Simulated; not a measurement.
# MgAs+ (singlet): PBE, r2SCAN, PBE0, B3LYP, r2SCAN0 over a scan of the distance As1–Mg2, cc-pVTZ

Aim: run MgAs+ (singlet) with these functionals over a scan of the distance As1–Mg2, and hold them against the top wave-function level at the same points.

The runs use an electronic-structure code, Gaussian basis; cc-pVTZ, all electrons in the functionals.

To be run: PBE, r2SCAN, PBE0, B3LYP, r2SCAN0, at 2.245 Å; 2.512 Å; 2.758 Å; 3.537 Å; 4.699 Å; 6.889 Å.

21 further runs of the same task are left out: 12 for a known fault of the program, 6 that didn't finish, 3 set aside as unsound or not needed.

## 1. The geometry

The geometry derives from a PBE0/def2-TZVP stationary point (not a proven minimum). One bond is set to the value named and the two fragments are kept rigid. No spin-orbit coupling is included. The filled d shell of As may be among the frozen orbitals whatever the setting's name suggests; the logs give the count.

2 atoms, charge 1, spin multiplicity 1.

Atoms are counted from 1 here; the program's logs count them from 0.

Bond lengths: As1–Mg2 2.512 Å.

Coordinates:

```xyz
2
AsMg
As    0.0000    0.0000    0.0000
Mg    0.0000    0.0000    2.5116
```

No dispersion term is added. B3LYP takes the VWN-RPA correlation.

The geometry shown and the zero of energy belong to the point 2.512 Å. The yardstick, UCCSD(T), and other wave-function levels (R restricted, U unrestricted, valence and pair active spaces) come from earlier runs.

## 2. PBE, 2.245 Å

in.yaml reads:

```yaml
crystal:
  periodic: [false, false, false]
  atoms:
    - {symbol: As, position_ang: [0.000000, 0.000000, 0.000000]}
    - {symbol: Mg, position_ang: [0.000000, 0.000000, 2.245000]}
basis:
  gaussian: {orbitals: cc-pVTZ}
total_charge: 1
magnetization: {spin_polarized: true, initial_magnetization: 0}
hamiltonian: {xc: {name: PBE}}
output: {orbitals: {seedname: orbitals}}
```

Launch:

```console
$ dft run in.yaml --threads 1 --pin off --events-out ev --progress --plain --max-ram 2393MiB
```

The log of the run, cut to the lines that bear on the results:

```text
Functional definition: PBE
  name "PBE"
  cite "Perdew, Burke & Ernzerhof, Phys. Rev. Lett. 77, 3865 (1996) doi:10.1103/PhysRevLett.77.3865"
  parent pbe
[...]
645 factors; their error is unknown
[...]
mean field -66265.64484710 eV, -2435.2175316637 hartree, gradient 2.6e-5 eV, S^2 1.005935; 11 other end points of the search recorded, 0 dependent functions left out
reference -66265.64488303 eV, -2435.2175329841 hartree; 22, 22 occupied and 55, 55 virtual orbitals, 645 factors
Total energy: -66265.64488303 eV, -2435.2175329841 hartree
```

It took 12 s on 1 thread of Intel Xeon Platinum 8488C, shared host.

From the report: ⟨S²⟩ of the determinant 1.006 (pure singlet: 0.00). The determinant is far from a pure spin state, so its energy mixes those of several spin states (harmless only where they are near-degenerate, as at dissociation).

## 3. PBE, 2.512 Å

Changes to in.yaml since step 2:

```diff
@@ -4,3 +4,3 @@
     - {symbol: As, position_ang: [0.000000, 0.000000, 0.000000]}
-    - {symbol: Mg, position_ang: [0.000000, 0.000000, 2.245000]}
+    - {symbol: Mg, position_ang: [0.000000, 0.000000, 2.511600]}
 basis:
```

Same command.

The log of the run, cut to the lines that bear on the results:

```text
Functional definition: PBE
  name "PBE"
  cite "Perdew, Burke & Ernzerhof, Phys. Rev. Lett. 77, 3865 (1996) doi:10.1103/PhysRevLett.77.3865"
  parent pbe
[...]
645 factors; their error is unknown
[...]
mean field -66266.02611465 eV, -2435.2315429878 hartree, gradient 5.8e-5 eV, S^2 1.005714; 11 other end points of the search recorded, 0 dependent functions left out
reference -66266.02615156 eV, -2435.2315443442 hartree; 22, 22 occupied and 55, 55 virtual orbitals, 645 factors
Total energy: -66266.02615156 eV, -2435.2315443442 hartree
```

Run time: 13 s. Hardware: 1 thread of Intel Xeon Platinum 8488C, shared host.

From the report: ⟨S²⟩ of the determinant 1.006 (pure singlet: 0.00). The determinant is far from a pure spin state, so its energy mixes those of several spin states (harmless only where they are near-degenerate, as at dissociation).

## 4. PBE, 2.758 Å

Changes to in.yaml since step 3:

```diff
@@ -4,3 +4,3 @@
     - {symbol: As, position_ang: [0.000000, 0.000000, 0.000000]}
-    - {symbol: Mg, position_ang: [0.000000, 0.000000, 2.511600]}
+    - {symbol: Mg, position_ang: [0.000000, 0.000000, 2.758000]}
 basis:
```

Same command.

The log of the run, cut to the lines that bear on the results:

```text
Functional definition: PBE
  name "PBE"
  cite "Perdew, Burke & Ernzerhof, Phys. Rev. Lett. 77, 3865 (1996) doi:10.1103/PhysRevLett.77.3865"
  parent pbe
[...]
645 factors; their error is unknown
[...]
mean field -66265.92712517 eV, -2435.2279051913 hartree, gradient 3.3e-5 eV, S^2 1.005607; 11 other end points of the search recorded, 0 dependent functions left out
reference -66265.92716271 eV, -2435.2279065709 hartree; 22, 22 occupied and 55, 55 virtual orbitals, 645 factors
Total energy: -66265.92716271 eV, -2435.2279065709 hartree
```

It took 12 s on 1 thread of Intel Xeon Platinum 8488C, shared host.

From the report: ⟨S²⟩ of the determinant 1.006 (pure singlet: 0.00). The determinant is far from a pure spin state, so its energy mixes those of several spin states (harmless only where they are near-degenerate, as at dissociation).

From 2.512 Å: +2.3 kcal/mol.

## 5. PBE, 3.537 Å

Changes to in.yaml since step 4:

```diff
@@ -4,3 +4,3 @@
     - {symbol: As, position_ang: [0.000000, 0.000000, 0.000000]}
-    - {symbol: Mg, position_ang: [0.000000, 0.000000, 2.758000]}
+    - {symbol: Mg, position_ang: [0.000000, 0.000000, 3.537000]}
 basis:
```

Same command.

The log of the run, cut to the lines that bear on the results:

```text
Functional definition: PBE
  name "PBE"
  cite "Perdew, Burke & Ernzerhof, Phys. Rev. Lett. 77, 3865 (1996) doi:10.1103/PhysRevLett.77.3865"
  parent pbe
[...]
645 factors; their error is unknown
[...]
mean field -66265.04722836 eV, -2435.1955695799 hartree, gradient 8.1e-6 eV, S^2 1.005603; 14 other end points of the search recorded, 0 dependent functions left out
reference -66265.04726729 eV, -2435.1955710107 hartree; 22, 22 occupied and 55, 55 virtual orbitals, 645 factors
Total energy: -66265.04726729 eV, -2435.1955710107 hartree
```

Wall time 16 s (1 thread of Intel Xeon Platinum 8488C, shared host).

From the report: ⟨S²⟩ of the determinant 1.006 (pure singlet: 0.00). The determinant is far from a pure spin state, so its energy mixes those of several spin states (harmless only where they are near-degenerate, as at dissociation).

From 2.512 Å: +22.6 kcal/mol.

## 6. PBE, 4.699 Å

Changes to in.yaml since step 5:

```diff
@@ -4,3 +4,3 @@
     - {symbol: As, position_ang: [0.000000, 0.000000, 0.000000]}
-    - {symbol: Mg, position_ang: [0.000000, 0.000000, 3.537000]}
+    - {symbol: Mg, position_ang: [0.000000, 0.000000, 4.699000]}
 basis:
```

Launched as before.

The log of the run, cut to the lines that bear on the results:

```text
Functional definition: PBE
  name "PBE"
  cite "Perdew, Burke & Ernzerhof, Phys. Rev. Lett. 77, 3865 (1996) doi:10.1103/PhysRevLett.77.3865"
  parent pbe
[...]
645 factors; their error is unknown
[...]
mean field -66264.43020001 eV, -2435.1728942063 hartree, gradient 4.9e-6 eV, S^2 1.639572; 15 other end points of the search recorded, 0 dependent functions left out
reference -66264.43024277 eV, -2435.1728957777 hartree; 22, 22 occupied and 55, 55 virtual orbitals, 645 factors
Total energy: -66264.43024277 eV, -2435.1728957777 hartree
```

It took 19 s on 1 thread of Intel Xeon Platinum 8488C, shared host.

From the report: ⟨S²⟩ of the determinant 1.640 (pure singlet: 0.00). The determinant is far from a pure spin state, so its energy mixes those of several spin states (harmless only where they are near-degenerate, as at dissociation).

From 2.512 Å: +36.8 kcal/mol.

## 7. PBE, 6.889 Å

Changes to in.yaml since step 6:

```diff
@@ -4,3 +4,3 @@
     - {symbol: As, position_ang: [0.000000, 0.000000, 0.000000]}
-    - {symbol: Mg, position_ang: [0.000000, 0.000000, 4.699000]}
+    - {symbol: Mg, position_ang: [0.000000, 0.000000, 6.889000]}
 basis:
```

Same command.

The log of the run, cut to the lines that bear on the results:

```text
Functional definition: PBE
  name "PBE"
  cite "Perdew, Burke & Ernzerhof, Phys. Rev. Lett. 77, 3865 (1996) doi:10.1103/PhysRevLett.77.3865"
  parent pbe
[...]
645 factors; their error is unknown
[...]
mean field -66264.39920982 eV, -2435.1717553379 hartree, gradient 8.8e-6 eV, S^2 1.711600; 29 other end points of the search recorded, 0 dependent functions left out
reference -66264.39925841 eV, -2435.1717571234 hartree; 22, 22 occupied and 55, 55 virtual orbitals, 645 factors
Total energy: -66264.39925841 eV, -2435.1717571234 hartree
```

It took 44 s on 1 thread of Intel Xeon Platinum 8488C, shared host.

From the report: ⟨S²⟩ of the determinant 1.712 (pure singlet: 0.00). The determinant is far from a pure spin state, so its energy mixes those of several spin states (harmless only where they are near-degenerate, as at dissociation).

From 2.512 Å: +37.5 kcal/mol.

## 8. r2SCAN, 2.245 Å

in.yaml reads:

```yaml
crystal:
  periodic: [false, false, false]
  atoms:
    - {symbol: As, position_ang: [0.000000, 0.000000, 0.000000]}
    - {symbol: Mg, position_ang: [0.000000, 0.000000, 2.245000]}
basis:
  gaussian: {orbitals: cc-pVTZ}
total_charge: 1
magnetization: {spin_polarized: true, initial_magnetization: 0}
hamiltonian: {xc: {name: r2SCAN}}
```

Same command.

The log of the run, cut to the lines that bear on the results:

```text
Functional definition: r2SCAN
  name "r2SCAN"
  cite "Furness, Kaplan, Ning, Perdew & Sun, J. Phys. Chem. Lett. 11, 8208 (2020) doi:10.1021/acs.jpclett.0c02405"
  cite "Furness, Kaplan, Ning, Perdew & Sun, J. Phys. Chem. Lett. 11, 9248 (2020) doi:10.1021/acs.jpclett.0c03077"
  parent r2scan
[...]
645 factors; their error is unknown
[...]
mean field -66277.14457711 eV, -2435.6401389467 hartree, gradient 1.5e-5 eV, S^2 1.012994; 9 other end points of the search recorded, 0 dependent functions left out
reference -66277.14459038 eV, -2435.6401394342 hartree; 22, 22 occupied and 55, 55 virtual orbitals, 645 factors
Total energy: -66277.14459038 eV, -2435.6401394342 hartree
```

It took 21 s on 1 thread of Intel Xeon Platinum 8488C, shared host.

From the report: ⟨S²⟩ of the determinant 1.013 (pure singlet: 0.00). The determinant is far from a pure spin state, so its energy mixes those of several spin states (harmless only where they are near-degenerate, as at dissociation).

## 9. r2SCAN, 2.512 Å

Changes to in.yaml since step 8:

```diff
@@ -4,3 +4,3 @@
     - {symbol: As, position_ang: [0.000000, 0.000000, 0.000000]}
-    - {symbol: Mg, position_ang: [0.000000, 0.000000, 2.245000]}
+    - {symbol: Mg, position_ang: [0.000000, 0.000000, 2.511600]}
 basis:
```

Same command.

The log of the run, cut to the lines that bear on the results:

```text
Functional definition: r2SCAN
  name "r2SCAN"
  cite "Furness, Kaplan, Ning, Perdew & Sun, J. Phys. Chem. Lett. 11, 8208 (2020) doi:10.1021/acs.jpclett.0c02405"
  cite "Furness, Kaplan, Ning, Perdew & Sun, J. Phys. Chem. Lett. 11, 9248 (2020) doi:10.1021/acs.jpclett.0c03077"
  parent r2scan
[...]
645 factors; their error is unknown
[...]
mean field -66277.49272092 eV, -2435.6529329957 hartree, gradient 1.8e-5 eV, S^2 1.012590; 7 other end points of the search recorded, 0 dependent functions left out
reference -66277.49273493 eV, -2435.6529335104 hartree; 22, 22 occupied and 55, 55 virtual orbitals, 645 factors
Total energy: -66277.49273493 eV, -2435.6529335104 hartree
```

Run time: 19 s. Hardware: 1 thread of Intel Xeon Platinum 8488C, shared host.

From the report: ⟨S²⟩ of the determinant 1.013 (pure singlet: 0.00). The determinant is far from a pure spin state, so its energy mixes those of several spin states (harmless only where they are near-degenerate, as at dissociation).

## 10. r2SCAN, 2.758 Å

Changes to in.yaml since step 9:

```diff
@@ -4,3 +4,3 @@
     - {symbol: As, position_ang: [0.000000, 0.000000, 0.000000]}
-    - {symbol: Mg, position_ang: [0.000000, 0.000000, 2.511600]}
+    - {symbol: Mg, position_ang: [0.000000, 0.000000, 2.758000]}
 basis:
```

Same command.

The log of the run, cut to the lines that bear on the results:

```text
Functional definition: r2SCAN
  name "r2SCAN"
  cite "Furness, Kaplan, Ning, Perdew & Sun, J. Phys. Chem. Lett. 11, 8208 (2020) doi:10.1021/acs.jpclett.0c02405"
  cite "Furness, Kaplan, Ning, Perdew & Sun, J. Phys. Chem. Lett. 11, 9248 (2020) doi:10.1021/acs.jpclett.0c03077"
  parent r2scan
[...]
645 factors; their error is unknown
[...]
mean field -66277.35508657 eV, -2435.6478750266 hartree, gradient 5.7e-6 eV, S^2 1.012470; 9 other end points of the search recorded, 0 dependent functions left out
reference -66277.35510137 eV, -2435.6478755707 hartree; 22, 22 occupied and 55, 55 virtual orbitals, 645 factors
Total energy: -66277.35510137 eV, -2435.6478755707 hartree
```

It took 27 s on 1 thread of Intel Xeon Platinum 8488C, shared host.

From the report: ⟨S²⟩ of the determinant 1.012 (pure singlet: 0.00). The determinant is far from a pure spin state, so its energy mixes those of several spin states (harmless only where they are near-degenerate, as at dissociation).

From 2.512 Å: +3.2 kcal/mol.

## 11. r2SCAN, 3.537 Å

Changes to in.yaml since step 10:

```diff
@@ -4,3 +4,3 @@
     - {symbol: As, position_ang: [0.000000, 0.000000, 0.000000]}
-    - {symbol: Mg, position_ang: [0.000000, 0.000000, 2.758000]}
+    - {symbol: Mg, position_ang: [0.000000, 0.000000, 3.537000]}
 basis:
```

Same command.

The log of the run, cut to the lines that bear on the results:

```text
Functional definition: r2SCAN
  name "r2SCAN"
  cite "Furness, Kaplan, Ning, Perdew & Sun, J. Phys. Chem. Lett. 11, 8208 (2020) doi:10.1021/acs.jpclett.0c02405"
  cite "Furness, Kaplan, Ning, Perdew & Sun, J. Phys. Chem. Lett. 11, 9248 (2020) doi:10.1021/acs.jpclett.0c03077"
  parent r2scan
[...]
645 factors; their error is unknown
[...]
mean field -66276.50802332 eV, -2435.6167460265 hartree, gradient 8.5e-6 eV, S^2 1.569259; 15 other end points of the search recorded, 0 dependent functions left out
reference -66276.50804088 eV, -2435.6167466716 hartree; 22, 22 occupied and 55, 55 virtual orbitals, 645 factors
Total energy: -66276.50804088 eV, -2435.6167466716 hartree
```

It took 39 s on 1 thread of Intel Xeon Platinum 8488C, shared host.

From the report: ⟨S²⟩ of the determinant 1.569 (pure singlet: 0.00). The determinant is far from a pure spin state, so its energy mixes those of several spin states (harmless only where they are near-degenerate, as at dissociation).

From 2.512 Å: +22.7 kcal/mol.

## 12. r2SCAN, 4.699 Å

in.yaml reads:

```yaml
crystal:
  periodic: [false, false, false]
  atoms:
    - {symbol: As, position_ang: [0.000000, 0.000000, 0.000000]}
    - {symbol: Mg, position_ang: [0.000000, 0.000000, 4.699000]}
basis:
  gaussian: {orbitals: cc-pVTZ}
total_charge: 1
magnetization: {spin_polarized: true, initial_magnetization: 0}
hamiltonian: {xc: {name: r2SCAN}}
output: {forces: true}
```

Launched as before.

The log of the run, cut to the lines that bear on the results:

```text
Functional definition: r2SCAN
  name "r2SCAN"
  cite "Furness, Kaplan, Ning, Perdew & Sun, J. Phys. Chem. Lett. 11, 8208 (2020) doi:10.1021/acs.jpclett.0c02405"
  cite "Furness, Kaplan, Ning, Perdew & Sun, J. Phys. Chem. Lett. 11, 9248 (2020) doi:10.1021/acs.jpclett.0c03077"
  parent r2scan
[...]
645 factors; their error is unknown
[...]
mean field -66275.96979258 eV, -2435.5969664116 hartree, gradient 3.0e-6 eV, S^2 1.841808; 17 other end points of the search recorded, 0 dependent functions left out
[...]
reference -66275.96981167 eV, -2435.5969671129 hartree; 22, 22 occupied and 55, 55 virtual orbitals, 645 factors
Total energy: -66275.96981167 eV, -2435.5969671129 hartree
Atom 0 at     0.000000     0.000000     0.000000 Å, force     0.000000     0.000000     0.219239 eV/Å
Atom 1 at     0.000000     0.000000     4.699000 Å, force     0.000000    -0.000000    -0.219239 eV/Å
Dipole moment:    -0.000000     0.000000     2.668307 e Å
```

It took 49 s on 1 thread of Intel Xeon Platinum 8488C, shared host.

From the report: ⟨S²⟩ of the determinant 1.842 (pure singlet: 0.00). The determinant is far from a pure spin state, so its energy mixes those of several spin states (harmless only where they are near-degenerate, as at dissociation).

From 2.512 Å: +35.1 kcal/mol.

(Continued in part 2 of 3.)
